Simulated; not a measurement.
# C₆H₁₄S: single points with varied inputs, part 2 of 2

Gaussian basis; the settings change from run to run. Earlier steps stand in the parts before.

### 9 HSE06/def2-SVP

Set apart from the defaults: density fitting with def2-universal-jkfit, the search for lower states set to light.

File in.yaml:

```yaml
crystal:
  periodic: [false, false, false]
  atoms:
    - {symbol: C, position_ang: [-2.167997, -1.025801, 2.165270]}
    - {symbol: C, position_ang: [-1.241194, -0.124532, 1.367961]}
    - {symbol: C, position_ang: [-0.999121, -0.634554, -0.044716]}
    - {symbol: C, position_ang: [-0.141628, 0.275892, -0.911894]}
    - {symbol: C, position_ang: [1.287024, 0.436926, -0.419609]}
    - {symbol: C, position_ang: [2.169959, 1.250270, -1.350949]}
    - {symbol: S, position_ang: [2.467055, 0.504365, -2.978164]}
    - {symbol: H, position_ang: [-1.754203, -2.034333, 2.254638]}
    - {symbol: H, position_ang: [-2.331954, -0.643848, 3.175533]}
    - {symbol: H, position_ang: [-3.144257, -1.114206, 1.680176]}
    - {symbol: H, position_ang: [-0.288243, -0.026888, 1.898497]}
    - {symbol: H, position_ang: [-1.664302, 0.886019, 1.315633]}
    - {symbol: H, position_ang: [-0.535805, -1.628386, 0.004758]}
    - {symbol: H, position_ang: [-1.968332, -0.780291, -0.535539]}
    - {symbol: H, position_ang: [-0.114910, -0.117116, -1.932667]}
    - {symbol: H, position_ang: [-0.611689, 1.265923, -0.975330]}
    - {symbol: H, position_ang: [1.737564, -0.551396, -0.267072]}
    - {symbol: H, position_ang: [1.295266, 0.931140, 0.558570]}
    - {symbol: H, position_ang: [3.133662, 1.469255, -0.888350]}
    - {symbol: H, position_ang: [1.700767, 2.211967, -1.578342]}
    - {symbol: H, position_ang: [3.172347, -0.550418, -2.538404]}
basis:
  gaussian: {orbitals: def2-SVP, fitting: {mean_field: def2-universal-jkfit}}
hamiltonian: {xc: {name: HSE06}}
scf: {lower_state_search: light}
output: {forces: true}
```

Started as:

```bash
$ dft run in.yaml --threads 2 --pin off --events-out ev --progress --plain --max-ram 32768MiB --backend cpu
```

What it wrote, cut to the lines that bear on the results:

```text
Functional definition: HSE06
  name "HSE06"
  cite "Heyd, Scuseria & Ernzerhof, J. Chem. Phys. 118, 8207 (2003) doi:10.1063/1.1564060"
  cite "Krukau, Vydrov, Izmaylov & Scuseria, J. Chem. Phys. 125, 224106 (2006) doi:10.1063/1.2404663"
  cite "Heyd & Scuseria, J. Chem. Phys. 120, 7274 (2004) doi:10.1063/1.1668634"
  cite "Ernzerhof & Perdew, J. Chem. Phys. 109, 3313 (1998) doi:10.1063/1.476928"
  cite "Perdew, Burke & Ernzerhof, Phys. Rev. Lett. 77, 3865 (1996) doi:10.1103/PhysRevLett.77.3865"
  parent pbe
[...]
  # The whole range is PBE's own exchange, as in plane waves. The composition of these papers is wPBEh.
[...]
830 factors; integrals over basis functions are off by at most 3.1e-1 eV
830 factors; integrals over basis functions are off by at most 1.8e-7 eV
[...]
Atom 11 at    -1.664302     0.886019     1.315633 Å, force    -0.096058     0.261672    -0.003362 eV/Å
Atom 12 at    -0.535805    -1.628386     0.004758 Å, force     0.099879    -0.258183     0.004198 eV/Å
Atom 13 at    -1.968332    -0.780291    -0.535539 Å, force    -0.239947    -0.050135    -0.126693 eV/Å
Atom 14 at    -0.114910    -0.117116    -1.932667 Å, force     0.020296    -0.088472    -0.276667 eV/Å
Atom 15 at    -0.611689     1.265923    -0.975330 Å, force    -0.116763     0.241862    -0.036628 eV/Å
Atom 16 at     1.737564    -0.551396    -0.267072 Å, force     0.124453    -0.251933     0.059779 eV/Å
Atom 17 at     1.295266     0.931140     0.558570 Å, force     0.014180     0.112978     0.254558 eV/Å
Atom 18 at     3.133662     1.469255    -0.888350 Å, force     0.277067     0.088075     0.147731 eV/Å
Atom 19 at     1.700767     2.211967    -1.578342 Å, force    -0.105227     0.262926    -0.055919 eV/Å
Atom 20 at     3.172347    -0.550418    -2.538404 Å, force     0.119996    -0.179383     0.077609 eV/Å
Dipole moment:     0.031447    -0.025139     0.326097 e Å
```

It took 7.5 s on 2 threads of AMD EPYC 7R13, shared host; peak memory 0.88 GiB.

Largest force 0.329 eV/Å, dipole 1.58 D.

### 10 B2PLYP/ANO-RCC-VTZP

Set apart from the defaults: charge +1, multiplicity 2, coordinates scaled by 1.12, density fitting with cc-pVTZ-jkfit.

File in.yaml:

```yaml
crystal:
  periodic: [false, false, false]
  atoms:
    - {symbol: C, position_ang: [-2.428156, -1.148897, 2.425102]}
    - {symbol: C, position_ang: [-1.390137, -0.139475, 1.532117]}
    - {symbol: C, position_ang: [-1.119016, -0.710700, -0.050082]}
    - {symbol: C, position_ang: [-0.158623, 0.308999, -1.021321]}
    - {symbol: C, position_ang: [1.441467, 0.489358, -0.469962]}
    - {symbol: C, position_ang: [2.430354, 1.400303, -1.513063]}
    - {symbol: S, position_ang: [2.763102, 0.564889, -3.335544]}
    - {symbol: H, position_ang: [-1.964708, -2.278453, 2.525194]}
    - {symbol: H, position_ang: [-2.611788, -0.721109, 3.556597]}
    - {symbol: H, position_ang: [-3.521568, -1.247910, 1.881798]}
    - {symbol: H, position_ang: [-0.322832, -0.030114, 2.126317]}
    - {symbol: H, position_ang: [-1.864018, 0.992341, 1.473509]}
    - {symbol: H, position_ang: [-0.600102, -1.823793, 0.005329]}
    - {symbol: H, position_ang: [-2.204531, -0.873926, -0.599804]}
    - {symbol: H, position_ang: [-0.128699, -0.131170, -2.164587]}
    - {symbol: H, position_ang: [-0.685092, 1.417834, -1.092370]}
    - {symbol: H, position_ang: [1.946072, -0.617563, -0.299120]}
    - {symbol: H, position_ang: [1.450698, 1.042877, 0.625598]}
    - {symbol: H, position_ang: [3.509702, 1.645565, -0.994952]}
    - {symbol: H, position_ang: [1.904859, 2.477404, -1.767742]}
    - {symbol: H, position_ang: [3.553029, -0.616468, -2.843012]}
basis:
  gaussian: {orbitals: ANO-RCC-VTZP, fitting: {mean_field: cc-pVTZ-jkfit}}
total_charge: 1
magnetization: {spin_polarized: true, initial_magnetization: 1}
hamiltonian: {xc: {name: B2PLYP}}
output: {forces: true}
```

Started as:

```bash
$ dft run in.yaml --threads 2 --pin off --events-out ev --progress --plain --max-ram 32768MiB --backend cuda --devices 0, --max-vram 18GiB
```

What it wrote, cut to the lines that bear on the results:

```text
Functional definition: B2PLYP
  name "B2PLYP"
  cite "Grimme, J. Chem. Phys. 124, 034108 (2006) doi:10.1063/1.2148954"
  cite "Becke, Phys. Rev. A 38, 3098 (1988) doi:10.1103/PhysRevA.38.3098"
  cite "Lee, Yang & Parr, Phys. Rev. B 37, 785 (1988) doi:10.1103/PhysRevB.37.785"
[...]
1015 factors; integrals over basis functions are off by at most 4.3e-1 eV
[...]
mean field -17286.25527159 eV, -635.2581641864 hartree, gradient 7.8e-6 eV, S^2 0.759759; 2 other end points of the search recorded, 0 dependent functions left out
11 core orbitals not correlated: weight in the atoms' cores, before any rotation towards them, 1.000 or more for the frozen orbitals, at most 0.000 for the correlated occupied ones
reference -17286.25553378 eV, -635.2581738216 hartree; 22, 21 occupied and 377, 378 virtual orbitals, 1015 factors
second order -41.24456924 eV of doubles, -0.00000000 eV of singles
[...]
Atom 11 at    -1.864018     0.992341     1.473509 Å, force     1.152117    -2.998883     0.096583 eV/Å
Atom 12 at    -0.600102    -1.823793     0.005329 Å, force    -1.258731     2.944998    -0.131306 eV/Å
Atom 13 at    -2.204531    -0.873926    -0.599804 Å, force     2.893480     0.599794     1.349361 eV/Å
Atom 14 at    -0.128699    -0.131170    -2.164587 Å, force    -0.042936     0.992440     2.876518 eV/Å
Atom 15 at    -0.685092     1.417834    -1.092370 Å, force     1.427273    -2.885355     0.254618 eV/Å
Atom 16 at     1.946072    -0.617563    -0.299120 Å, force    -1.266407     2.912233    -0.513397 eV/Å
Atom 17 at     1.450698     1.042877     0.625598 Å, force     0.156707    -1.182845    -3.031656 eV/Å
Atom 18 at     3.509702     1.645565    -0.994952 Å, force    -2.510368    -0.969156    -1.596726 eV/Å
Atom 19 at     1.904859     2.477404    -1.767742 Å, force     1.329401    -2.950860     0.335274 eV/Å
Atom 20 at     3.553029    -0.616468    -2.843012 Å, force    -1.384587     2.044307    -0.821364 eV/Å
Dipole moment:     1.646122     0.369591    -1.242479 e Å
```

Wall time 25 s (1 × H100 (card shared with other runs) with 2 threads of AMD EPYC 7R13, shared host); peak host memory 2.4 GiB.

Largest force 3.541 eV/Å, ⟨S²⟩ 0.760.

### 11 The runs in one table

```tsv
level	charge	multiplicity	geometry	functions	energy (eV)	time
PBE0-DH/ANO-RCC-VTZP	0	1	relaxed	410	-17309.905	16 s
r2SCANh/6-31G*	0	1	relaxed	137	-17280.657	8 s
r2SCAN0/6-31G*	0	1	relaxed	137	-17280.474	9 s
RPA/x2c-TZVPPall	0	1	relaxed	424	-17297.927	9 s
RPBE/cc-pVTZ	0	1	relaxed	410	-17290.567	8.5 s
RPBE/aug-cc-pVDZ	0	3	shaken	291	-17280.296	20 s
HF/x2c-TZVPPall	0	1	shaken	424	-17248.353	12 s
HSE06/def2-SVP	0	1	relaxed	172	-17266.084	7.5 s
B2PLYP/ANO-RCC-VTZP	1	2	scaled	410	-17297.392	25 s
```

### 12 Results

The summary covers parts 1 to 2.

| quantity | value |
| --- | --- |
| runs | 9 |
| quickest | HSE06/def2-SVP, 7.5 s |
| slowest | B2PLYP/ANO-RCC-VTZP, 25 s |
| spread of total energies, same state and geometry | 43.8 eV |
| dipole, same state and geometry | 1.56 to 1.85 D |

In words: B2PLYP/ANO-RCC-VTZP took 3 times as long as HSE06/def2-SVP. The jobs differ in tasks and options as well as level. The totals spread over 44 eV; they can't be compared across methods or bases. Some of these runs are scalar-relativistic and others not, which shifts the totals of all-electron atoms past neon by several eV an atom and more; core potentials, where a basis has them, take the core out of the total altogether. At the PBE0-D4/def2-TZVP geometry and in the same state, the sound runs without point charges leave forces up to 0.52 eV/Å (RPBE/cc-pVTZ), against 31.4 eV/Å where the atoms were moved. At that geometry and state the dipole changes by 18 % between the lowest and highest value.
